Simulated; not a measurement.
**GaSnB: a trial structure relaxed**

Aim: relax a trial structure of GaSnB and see where it ends.

Computed with an electronic-structure code (DFT PBE, scalar-relativistic, plane waves, PAW, unless a step's input says otherwise).

## Step 1: The structure to begin with

The structure is hexagonal, space group P-6m2 (No. 187). Conventional cell: a = 3.912 Å, b = 3.912 Å, c = 3.884 Å, α = 90.00°, β = 90.00°, γ = 120.00°. Around Ga (site symmetry -6m2) lie 6 B at 2.98 Å and 6 Sn at 2.98 Å. Sn (site symmetry -6m2) has 3 B at 2.26 Å as nearest neighbours. Around B (site symmetry -6m2) lie 3 Sn at 2.26 Å and 6 Ga at 2.98 Å.

As a file:

```
Ga Sn B
1.0
     3.91206    0.00000    0.00000
    -1.95603    3.38794    0.00000
     0.00000    0.00000    3.88430
Ga Sn B
1 1 1
Direct
  0.66667 0.33333 0.50000
  0.00000 0.00000 0.00000
  0.33333 0.66667 0.00000
```

The cell is invented: species swapped into a database cell of NdNiAs (P-6m2, No. 187), with Ga on the Nd sites, B on the Ni sites and Sn on the As sites. Its size is a rough estimate.

## Step 2: A first look at the guess

input.yaml reads:

```yaml
crystal:
  lattice:
    - [3.91205911, 0.0, 0.0]
    - [-1.95602956, 3.38794257, 0.0]
    - [0.0, 0.0, 3.88429812]
  atoms:
    - { symbol: Ga, position: [0.66666667, 0.33333333, 0.5] }
    - { symbol: Sn, position: [0.0, 0.0, 0.0] }
    - { symbol: B, position: [0.33333333, 0.66666667, 0.0] }
basis:
  ecutwfc: 420
kpoints:
  mp_grid: { grid: [6, 6, 4] }
hamiltonian:
  xc: pbe
scf:
  occupations: { method: gaussian, width: 0.1 }
  lower_state_search: "off"
output:
  forces: true
  stress: true
  eigenvalues: true
```

Command:

```console
$ dft run input.yaml --threads 1 --pin off --max-ram 2560MiB --backend cpu --events-out ev --progress --plain --runs-dir out
```

Output (excerpt; [...] marks lines left out):

```text
Warning: RAYON_NUM_THREADS=1 ignored (pool sized by the plan → 1); use --threads N
[...]
Pseudopotentials: kind: paw
Pseudopotential: Ga, paw, valence charge 13, recommended cutoff 420 eV (normal), Ga.paw
Pseudopotential: Sn, paw, valence charge 14, recommended cutoff 420 eV (normal), Sn.paw
Pseudopotential: B, paw, valence charge 3, recommended cutoff 420 eV (normal), B.paw
Functional definition: PBE
[...]
Crystal: 3 atoms, lattice volume = 51.482 Å³
Basis set: ecut = 420 eV, 1057 PW (Γ), exchange–correlation on 54×54×54 points (8 copies of the dense FFT grid, shifted against one another)
Bands: 19, of which v1, the nominal top of the filled ones, is band 15 counted from 1 (14 counted from 0)
Symmetry: 12 space group operations
Space group: P-6m2 (ITA 187), of the structure as read, at distance tolerance 3.7e-5 Å
k-points: 21 of 144 (time reversal used)
[...]
SCF iter   1: F=—  HF=-9960.647113 eV  |F-HF|=—  |Δ(HF+E_count)|=         —  Δρ=2.28e-3  dr2=4.39e-3  ethr=1.77e-3  ⟨swp⟩=5.8  Hψ=1940  notcnv=0
[...]
SCF iter   7: F=-9960.645656 eV  HF=-9960.645656 eV  |F-HF|=1.40e-10  |Δ(HF+E_count)|=   7.15e-8  Δρ=1.94e-6  dr2=1.31e-9  ethr=3.33e-10  ⟨swp⟩=4.8  Hψ=1387  notcnv=0
[...]
SCF converged after 7 iterations
Free energy (F): -9960.645656 eV
[...]
E sigma→0 (E₀):  -9960.642997 eV
Entropy (-TS):   -0.005320 eV (-1.773 meV/atom)
Fermi energy:    10.931735 eV
[...]
--- Forces (eV/Å), atoms counted from 1 ---
  atom   1  Ga     0.00000000    -0.00000000     0.00000000
  atom   2  Sn    -0.00000000    -0.00000000     0.00000000
  atom   3  B      0.00000000     0.00000000     0.00000000
[...]
--- Stress (GPa, compression-positive) ---
        6.357027       0.000000       0.000000
        0.000000       6.357027       0.000000
        0.000000       0.000000      12.661807
  P = ⅓ Tr σ = 8.4586 GPa (84.586 kbar)
--- Band table (eV; the first three rows and the last of 21) ---
  k-point 0: bands = ["-10.8236", "-10.7296", "-10.7296", "-10.7073", "-10.7073", "-4.0895", "-4.0570", "-4.0570", "-4.0556", "-4.0556", "-1.5634", "8.0822", "8.3806", "9.7813", "9.7813", "12.0923", "12.0923", "12.3810", "15.3862"]
[...]
```

It took 2.5 s on 1 thread of Arm Neoverse V1, shared host; peak memory 0.32 GiB.

Read-out: pressure 8.5 GPa, largest force 0.00 eV/Å, gap on this mesh none (metal). A cheap, loose relaxation comes first.

## Step 3: Rough relaxation on the coarse mesh

Edit input.yaml of step 2 so:

```diff
@@ -22 +22,6 @@
   eigenvalues: true
+relax:
+  adjacent_minimum: "off"
+  f_tol: 0.04
+  max_steps: 70
+  cell: { stress_tol: 0.4 }
```

Command:

```console
$ dft run input.yaml --threads 1 --pin off --max-ram 2560MiB --backend cpu --events-out ev --progress --plain --runs-dir out
```

Output:

```text
Warning: RAYON_NUM_THREADS=1 ignored (pool sized by the plan → 1); use --threads N
Engine: dft, aarch64-unknown-linux-gnu
[... 5 set-up lines as earlier in the session ...]
  parameter kappa = 0.804
  parameter beta = 0.06672455060314922
  exchange = pbe_x(kappa = kappa, mu = beta*pi^2/3)
  correlation = pbe_c(beta = beta)
Crystal: 3 atoms, lattice volume = 51.482 Å³
Basis set: ecut = 420 eV, 1057 PW (Γ), exchange–correlation on 54×54×54 points (8 copies of the dense FFT grid, shifted against one another)
Bands: 19, of which v1, the nominal top of the filled ones, is band 15 counted from 1 (14 counted from 0)
[... 2 set-up lines as earlier in the session ...]
k-points: 21 of 144 (time reversal used)
Non-local potential: Ga, projectors of the file, l = 0: 2, l = 1: 2, l = 2: 3, l = 3: 1
Non-local potential: Sn, projectors of the file, l = 0: 2, l = 1: 2, l = 2: 2, l = 3: 2
Non-local potential: B, projectors of the file, l = 0: 2, l = 1: 2, l = 2: 1
PAW form: soft (Blöchl's): semilocal exchange-correlation on the pseudo side does not see the compensation charge
PAW one-centre angular grid: Ga, 590 points (default); XC on 64 Gauss nodes
PAW one-centre angular grid: Sn, 590 points (default); XC on 64 Gauss nodes
PAW one-centre angular grid: B, 110 points (default); XC on 64 Gauss nodes
Initial density: superposition of atomic densities (neutral atoms: chi_scale 0, normalization atom), corrected by the library's trained network
Initial wavefunctions: pseudopotential atomic-orbital guess
Functional: x = pbe(κ = 0.804, μ = 0.2195149727645171), c = pbe(β = 0.06672455060314922)
SCF iter   1: F=—  HF=-9960.647112 eV  |F-HF|=—  |Δ(HF+E_count)|=         —  Δρ=2.28e-3  dr2=4.39e-3  ethr=1.77e-3  ⟨swp⟩=5.8  Hψ=1940  notcnv=0
preconditioner: auto → Resta (q_TF=auto, 2.493 Å⁻¹)  ε∞=3.8  [insulator: Δε(μ)=0.234 eV  Ē_g=16.932 eV  σ=0.100 eV  W_gap=0.74  n_scr=20 (ndim 8)  ℏωp=28.3 eV  f_vac=0.000  D(μ)=1.09/eV (n_scr^D=8)  ε∞_Penn≈3.8]
SCF iter   2: F=—  HF=-9960.645574 eV  |F-HF|=—  |Δ(HF+E_count)|=   1.54e-3  Δρ=9.99e-4  dr2=4.58e-4  ethr=1.46e-5  ⟨swp⟩=2.7  Hψ=897  notcnv=0
SCF iter   3: F=—  HF=-9960.645624 eV  |F-HF|=—  |Δ(HF+E_count)|=   4.92e-5  Δρ=4.67e-4  dr2=1.15e-4  ethr=1.53e-6  ⟨swp⟩=2.5  Hψ=711  notcnv=0
SCF iter   4: F=—  HF=-9960.645635 eV  |F-HF|=—  |Δ(HF+E_count)|=   1.13e-5  Δρ=1.92e-4  dr2=1.76e-5  ethr=3.83e-7  ⟨swp⟩=2.0  Hψ=592  notcnv=0
SCF iter   5: F=—  HF=-9960.645656 eV  |F-HF|=—  |Δ(HF+E_count)|=   2.11e-5  Δρ=4.36e-5  dr2=1.07e-6  ethr=5.88e-8  ⟨swp⟩=2.1  Hψ=627  notcnv=0
SCF iter   6: F=—  HF=-9960.645656 eV  |F-HF|=—  |Δ(HF+E_count)|=   4.20e-7  Δρ=1.76e-5  dr2=1.16e-7  ethr=3.55e-9  ⟨swp⟩=2.1  Hψ=626  notcnv=0
SCF iter   7: F=-9960.645656 eV  HF=-9960.645656 eV  |F-HF|=1.38e-10  |Δ(HF+E_count)|=   7.16e-8  Δρ=1.94e-6  dr2=1.32e-9  ethr=3.33e-10  ⟨swp⟩=4.8  Hψ=1392  notcnv=0
SCF 1 converged in 7 iterations: F = -9960.645656 eV  dr2 = 1.32e-9
relax step   1: F+E_penalty+E_count = -9960.64565644 eV  Δ(F+E_penalty+E_count) = +0.000e0 eV  max|allowed force component| = 1.295e-16 eV/Å  Δτ_max = 0.0000 Å  P = +8.459 GPa  Ω = 51.482 Å³  (7 SCF iters, dr2 threshold 1.00e-7 eV, accepted)
Crystal: 3 atoms, lattice volume = 55.487 Å³
Basis set: ecut = 420 eV, 1105 PW (Γ), exchange–correlation on 54×54×54 points (8 copies of the dense FFT grid, shifted against one another)
Initial density: handed on by an earlier stage of this run
Initial wavefunctions: those handed on with the density
iter 1 solved again at ethr=8.39e-5 eV; its pass at ethr=3.10e-3 eV (dr2=2.52e-2 eV) is discarded
SCF iter   1: F=—  HF=-9960.832250 eV  |F-HF|=—  |Δ(HF+E_count)|=         —  Δρ=4.77e-3  dr2=2.58e-2  ethr=8.39e-5  ⟨swp⟩=1.7  Hψ=2615  notcnv=0
preconditioner: auto → Kerker (q_TF=auto, 2.463 Å⁻¹)  [metal: Δε(μ)=0.082 eV  Ē_g=16.719 eV  σ=0.100 eV  W_gap=0.44  n_scr=20 (ndim 8)  ℏωp=27.3 eV  f_vac=0.000  D(μ)=1.04/eV (n_scr^D=8)]
SCF iter   2: F=—  HF=-9960.826772 eV  |F-HF|=—  |Δ(HF+E_count)|=   5.48e-3  Δρ=2.19e-3  dr2=5.32e-3  ethr=8.39e-5  ⟨swp⟩=1.9  Hψ=430  notcnv=0
SCF iter   3: F=—  HF=-9960.825735 eV  |F-HF|=—  |Δ(HF+E_count)|=   1.04e-3  Δρ=6.61e-4  dr2=2.58e-4  ethr=1.77e-5  ⟨swp⟩=2.3  Hψ=599  notcnv=0
SCF iter   4: F=—  HF=-9960.825660 eV  |F-HF|=—  |Δ(HF+E_count)|=   7.56e-5  Δρ=3.49e-4  dr2=8.51e-5  ethr=8.61e-7  ⟨swp⟩=2.0  Hψ=576  notcnv=0
SCF iter   5: F=—  HF=-9960.825663 eV  |F-HF|=—  |Δ(HF+E_count)|=   2.85e-6  Δρ=1.08e-4  dr2=1.18e-5  ethr=2.84e-7  ⟨swp⟩=2.9  Hψ=621  notcnv=0
SCF iter   6: F=—  HF=-9960.825662 eV  |F-HF|=—  |Δ(HF+E_count)|=   1.49e-7  Δρ=2.74e-5  dr2=9.63e-7  ethr=3.92e-8  ⟨swp⟩=2.2  Hψ=539  notcnv=0
SCF iter   7: F=-9960.825662 eV  HF=-9960.825662 eV  |F-HF|=3.51e-8  |Δ(HF+E_count)|=   5.60e-8  Δρ=1.10e-5  dr2=1.11e-7  ethr=1.00e-9  ⟨swp⟩=6.1  Hψ=1902  notcnv=0
SCF 2 converged in 7 iterations: F = -9960.825662 eV  dr2 = 1.11e-7
relax step   2: F+E_penalty+E_count = -9960.82566232 eV  Δ(F+E_penalty+E_count) = -1.800e-1 eV  max|allowed force component| = 4.318e-16 eV/Å  Δτ_max = 0.0000 Å  P = +2.563 GPa  Ω = 55.487 Å³  energy of the carried Pulay correction = -2.080e-3 eV  (7 SCF iters, dr2 threshold 3.00e-7 eV, accepted)
Crystal: 3 atoms, lattice volume = 57.769 Å³
Basis set: ecut = 420 eV, 1143 PW (Γ), exchange–correlation on 54×54×54 points (8 copies of the dense FFT grid, shifted against one another)
iter 1 solved again at ethr=6.60e-6 eV; its pass at ethr=3.10e-3 eV (dr2=1.98e-3 eV) is discarded
SCF iter   1: F=—  HF=-9960.921962 eV  |F-HF|=—  |Δ(HF+E_count)|=         —  Δρ=2.01e-3  dr2=2.05e-3  ethr=6.60e-6  ⟨swp⟩=2.0  Hψ=2819  notcnv=0
preconditioner: auto → Resta (q_TF=auto, 2.446 Å⁻¹)  ε∞=3.6  [insulator: Δε(μ)=0.222 eV  Ē_g=16.576 eV  σ=0.100 eV  W_gap=0.51  n_scr=20 (ndim 8)  ℏωp=26.8 eV  f_vac=0.000  D(μ)=1.41/eV (n_scr^D=8)  ε∞_Penn≈3.6]
SCF iter   2: F=—  HF=-9960.921729 eV  |F-HF|=—  |Δ(HF+E_count)|=   2.33e-4  Δρ=1.20e-3  dr2=7.58e-4  ethr=6.60e-6  ⟨swp⟩=1.0  Hψ=399  notcnv=0
SCF iter   3: F=—  HF=-9960.921691 eV  |F-HF|=—  |Δ(HF+E_count)|=   3.76e-5  Δρ=2.65e-4  dr2=3.37e-5  ethr=2.53e-6  ⟨swp⟩=2.0  Hψ=600  notcnv=0
SCF iter   4: F=—  HF=-9960.921662 eV  |F-HF|=—  |Δ(HF+E_count)|=   2.94e-5  Δρ=9.49e-5  dr2=4.21e-6  ethr=1.12e-7  ⟨swp⟩=3.0  Hψ=683  notcnv=0
SCF iter   5: F=—  HF=-9960.921663 eV  |F-HF|=—  |Δ(HF+E_count)|=   1.43e-6  Δρ=2.18e-5  dr2=4.45e-7  ethr=1.40e-8  ⟨swp⟩=2.1  Hψ=519  notcnv=0
SCF iter   6: F=-9960.921663 eV  HF=-9960.921663 eV  |F-HF|=1.32e-8  |Δ(HF+E_count)|=   7.71e-8  Δρ=8.02e-6  dr2=2.89e-8  ethr=1.00e-9  ⟨swp⟩=6.2  Hψ=1920  notcnv=0
SCF 3 converged in 6 iterations: F = -9960.921663 eV  dr2 = 2.89e-8
relax step   3: F+E_penalty+E_count = -9960.92166307 eV  Δ(F+E_penalty+E_count) = -9.600e-2 eV  max|allowed force component| = 5.058e-16 eV/Å  Δτ_max = 0.0000 Å  P = +0.823 GPa  Ω = 57.769 Å³  energy of the carried Pulay correction = -3.121e-3 eV  (6 SCF iters, dr2 threshold 3.00e-7 eV, accepted)
[... from here on, the SCF cycles and remarks between the steps are left out ...]
relax step   4: F+E_penalty+E_count = -9960.98815496 eV  Δ(F+E_penalty+E_count) = -6.649e-2 eV  max|allowed force component| = 4.873e-16 eV/Å  Δτ_max = 0.0000 Å  P = +0.615 GPa  Ω = 59.040 Å³  energy of the carried Pulay correction = -3.602e-3 eV  (6 SCF iters, dr2 threshold 3.00e-7 eV, accepted)
relax step   5: F+E_penalty+E_count = -9961.01061255 eV  Δ(F+E_penalty+E_count) = -2.246e-2 eV  max|allowed force component| = 1.264e-16 eV/Å  Δτ_max = 0.0000 Å  P = +0.809 GPa  Ω = 60.211 Å³  energy of the carried Pulay correction = -4.045e-3 eV  (7 SCF iters, dr2 threshold 3.00e-7 eV, accepted)
relax step   6: F+E_penalty+E_count = -9961.01178169 eV  Δ(F+E_penalty+E_count) = -1.169e-3 eV  max|allowed force component| = 2.868e-16 eV/Å  Δτ_max = 0.0000 Å  P = -0.053 GPa  Ω = 61.684 Å³  energy of the carried Pulay correction = -4.633e-3 eV  (6 SCF iters, dr2 threshold 3.00e-7 eV, accepted)
relax step   7: F+E_penalty+E_count = -9961.01545573 eV  Δ(F+E_penalty+E_count) = -3.674e-3 eV  max|allowed force component| = 1.604e-16 eV/Å  Δτ_max = 0.0000 Å  P = +0.187 GPa  Ω = 61.133 Å³  energy of the carried Pulay correction = -4.434e-3 eV  (5 SCF iters, dr2 threshold 3.00e-7 eV, accepted)
relax step   8: F+E_penalty+E_count = -9961.04770428 eV  Δ(F+E_penalty+E_count) = -3.225e-2 eV  max|allowed force component| = 9.869e-17 eV/Å  Δτ_max = 0.0000 Å  P = +0.876 GPa  Ω = 61.133 Å³  stress off target by 2.15e0 GPa  SCF on the basis re-selected at this cell (its energy is not comparable with the rows above)  (7 SCF iters)
relax step   9: F+E_penalty+E_count = -9961.05872552 eV  Δ(F+E_penalty+E_count) = -1.102e-2 eV  max|allowed force component| = 2.282e-16 eV/Å  Δτ_max = 0.0000 Å  P = +0.364 GPa  Ω = 62.217 Å³  energy of the carried Pulay correction = -4.613e-4 eV  (5 SCF iters, dr2 threshold 3.00e-7 eV, accepted)
relax step  10: F+E_penalty+E_count = -9961.06098774 eV  Δ(F+E_penalty+E_count) = -2.262e-3 eV  max|allowed force component| = 3.855e-16 eV/Å  Δτ_max = 0.0000 Å  P = +0.108 GPa  Ω = 62.813 Å³  energy of the carried Pulay correction = -7.353e-4 eV  (4 SCF iters, dr2 threshold 3.00e-7 eV, accepted)
Basis set: ecut = 420 eV, 1241 PW (Γ), exchange–correlation on 54×54×72 points (8 copies of the dense FFT grid, shifted against one another)
iter 1 solved again at ethr=3.30e-7 eV; its pass at ethr=3.10e-3 eV (dr2=9.89e-5 eV) is discarded
SCF iter   1: F=—  HF=-9961.061001 eV  |F-HF|=—  |Δ(HF+E_count)|=         —  Δρ=3.20e-4  dr2=1.65e-6  ethr=3.30e-7  ⟨swp⟩=2.2  Hψ=2880  notcnv=0
preconditioner: auto → Resta (q_TF=auto, 2.412 Å⁻¹)  ε∞=3.5  [insulator: Δε(μ)=0.163 eV  Ē_g=16.391 eV  σ=0.100 eV  W_gap=0.69  n_scr=20 (ndim 8)  ℏωp=25.7 eV  f_vac=0.000  D(μ)=0.84/eV (n_scr^D=2)  ε∞_Penn≈3.5]
SCF iter   2: F=—  HF=-9961.061540 eV  |F-HF|=—  |Δ(HF+E_count)|=   5.39e-4  Δρ=1.63e-4  dr2=5.82e-7  ethr=5.49e-9  ⟨swp⟩=2.0  Hψ=607  notcnv=0
SCF iter   3: F=—  HF=-9961.061697 eV  |F-HF|=—  |Δ(HF+E_count)|=   1.57e-4  Δρ=5.67e-5  dr2=8.62e-8  ethr=1.94e-9  ⟨swp⟩=2.0  Hψ=597  notcnv=0
SCF iter   4: F=—  HF=-9961.061718 eV  |F-HF|=—  |Δ(HF+E_count)|=   2.14e-5  Δρ=4.35e-6  dr2=5.22e-9  ethr=2.87e-10  ⟨swp⟩=2.0  Hψ=606  notcnv=0
SCF iter   5: F=-9961.061718 eV  HF=-9961.061718 eV  |F-HF|=3.99e-9  |Δ(HF+E_count)|=   8.27e-8  Δρ=1.37e-6  dr2=1.40e-9  ethr=6.40e-12  ⟨swp⟩=5.6  Hψ=1530  notcnv=0
SCF 11 converged in 5 iterations: F = -9961.061718 eV  dr2 = 1.40e-9
relax step  11: F+E_penalty+E_count = -9961.06171831 eV  Δ(F+E_penalty+E_count) = -7.306e-4 eV  max|allowed force component| = 2.991e-16 eV/Å  Δτ_max = 0.0000 Å  P = +0.101 GPa  Ω = 62.813 Å³  stress off target by 3.03e-1 GPa  SCF on the basis re-selected at this cell (its energy is not comparable with the rows above)  (5 SCF iters)
basis re-selected at this cell: Δ(F+E_penalty+E_count) = -7.306e-4 eV, ΔP = -0.007 GPa vs the last step (what re-selecting the basis moved, of the pressure what is left beyond the Pulay correction that the steps carried, after the strain that the cell walked since its last selection, with what the two solves' SCF thresholds leave and, on support functions, any second-order correction that the steps lacked; it is no measure of the basis error at this ecutwfc). The dense FFT grid was sized anew with the basis: this SCF ran on 27×27×36 points, the steps before it on 27×27×32, so part of this shift can come from that change (see relax.cell in the input reference). This SCF's stress stands 3.03e-1 GPa from its target on what of the cell is left free (relax.cell.stress_tol is 4.00e-1 GPa) and its largest allowed force component is 2.99e-16 eV/Å (relax.f_tol is 4.00e-2 eV/Å): within both
SCF converged after 5 iterations
Free energy (F): -9961.061718 eV
Harris-Foulkes:  -9961.061718 eV  (|F-HF|=3.99e-9)
Internal energy: -9961.057524 eV  (E = F + TS)
E sigma→0 (E₀):  -9961.059621 eV
Entropy (-TS):   -0.004195 eV (-1.398 meV/atom)
Fermi energy:    8.082744 eV
--- Per-component energies (eV) ---
  E_band       = -162.800373
  E_kinetic    = 344.097429
  E_local      = -2981.954596  (includes V_loc(G=0)·N_el)
  E_nonlocal   = 401.060908
  E_hartree    = 1512.883910
  E_xc         = -481.220373
  E_vxc        = -188.572896  (∫ρ·V_xc dr)
  E_paw        = -6200.340516  (= ΣΔE_a)
  E_vpaw       = -763.199494  (= ΣTr[D̂ρ^β])
  E_aug_tail   = -0.000129  (compensation charges beyond the density's cutoff)
  E_ewald      = -2555.584157
  E_smearing   = -0.004195  (= −TS)
  E_closure    = 0.000000  (closes the sum)
  Σ components = -9961.061718   (vs F -9961.061718, Δ=0.00e0)
--- Forces (eV/Å), atoms counted from 1 ---
  atom   1  Ga    -0.00000000    -0.00000000     0.00000000
  atom   2  Sn    -0.00000000    -0.00000000     0.00000000
  atom   3  B      0.00000000     0.00000000    -0.00000000
  max |Σ_I F_I| component: 2.31e-16 eV/Å
--- Stress (GPa, compression-positive) ---
       -0.000112      -0.000000       0.000000
       -0.000000      -0.000112      -0.000000
        0.000000      -0.000000       0.303472
  P = ⅓ Tr σ = 0.1011 GPa (1.011 kbar)
--- Band table (eV; the first three rows and the last of 21) ---
  k-point 0: bands = ["-13.1321", "-13.0111", "-13.0111", "-12.9932", "-12.9932", "-6.8247", "-6.8091", "-6.8091", "-6.8025", "-6.8025", "-2.9748", "3.5825", "4.5763", "7.8879", "7.8879", "10.5356", "11.1495", "11.1495", "13.3930"]
  k-point 1: bands = ["-13.1303", "-13.0115", "-13.0115", "-12.9932", "-12.9932", "-6.8213", "-6.8086", "-6.8086", "-6.8031", "-6.8031", "-2.7372", "1.6455", "7.0975", "7.9261", "7.9261", "10.5970", "11.5560", "11.5560", "12.8825"]
  k-point 2: bands = ["-13.1286", "-13.0119", "-13.0119", "-12.9933", "-12.9933", "-6.8180", "-6.8080", "-6.8080", "-6.8038", "-6.8038", "-2.4168", "0.5967", "7.9652", "7.9652", "9.5282", "10.0021", "12.4821", "12.6148", "12.6148"]
  k-point 20: bands = ["-13.0910", "-13.0305", "-13.0273", "-12.9698", "-12.9424", "-6.8215", "-6.8186", "-6.8022", "-6.7986", "-6.7963", "0.9458", "1.4876", "3.5454", "3.5742", "5.8675", "6.3170", "12.3868", "12.7544", "13.5391"]
--- Relaxed structure (9 steps of the walk, 9 accepted, 2 SCFs on fresh bases) ---
  F+E_penalty+E_count = -9961.06171831 eV   max|allowed force component| = 2.991e-16 eV/Å   (the final SCF, on the basis selected at the relaxed cell)
  cell:  # Å, volume = 62.8134 Å³
    - [3.874766920558384, 2.8592330400506823e-9, 0.0]
    - [-1.9373834627553606, 3.355646585517544, 0.0]
    - [0.0, 0.0, 4.8309287133870615]
  atoms:
    - { symbol: Ga, position: [0.6666666666666667, 0.33333333333333337, 0.49999999999999994] }
    - { symbol: Sn, position: [-3.0553823097269815e-34, -1.5159091607986882e-34, 0.0] }
    - { symbol: B, position: [0.33333333333333326, 0.6666666666666665, 0.0] }
```

It took 35 s on 1 thread of Arm Neoverse V1, shared host; peak memory 0.35 GiB.

Step by step:

| step | E - E(step 1) (eV/cell) | largest force component (eV/Å) | pressure (GPa) | volume (Å³) |
| --- | --- | --- | --- | --- |
| 1 | 0.0000 | 0.0000 | 8.46 | 51.48 |
| 2 | -0.1800 | 0.0000 | 2.56 | 55.49 |
| 3 | -0.2760 | 0.0000 | 0.82 | 57.77 |
| 4 | -0.3425 | 0.0000 | 0.61 | 59.04 |
| 5 | -0.3650 | 0.0000 | 0.81 | 60.21 |
| 6 | -0.3661 | 0.0000 | -0.05 | 61.68 |
| 7 | -0.3698 | 0.0000 | 0.19 | 61.13 |
| 8 | -0.4020 | 0.0000 | 0.88 | 61.13 |
| 9 | -0.4131 | 0.0000 | 0.36 | 62.22 |
| 10 | -0.4153 | 0.0000 | 0.11 | 62.81 |
| 11 | -0.4161 | 0.0000 | 0.10 | 62.81 |

Step 1 is the start. Steps 8, 11 each repeat the geometry before them on a plane-wave basis chosen anew, so the energy can jump there without any move.

|  | before | after | change |
| --- | --- | --- | --- |
| a (Å) | 3.912 | 3.875 | -1.0 % |
| b (Å) | 3.912 | 3.875 | -1.0 % |
| c (Å) | 3.884 | 4.831 | +24.4 % |
| volume (Å³/atom) | 17.16 | 20.94 | +22.0 % |
| shortest distance (Å) | 2.259 | 2.237 | -1.0 % |
| space group (0.01 Å) | P-6m2 | P-6m2 | same |

Forces and stress were held to the start's 12 operations: a distortion of lower symmetry was not tested.

[end of part 1 of 2]
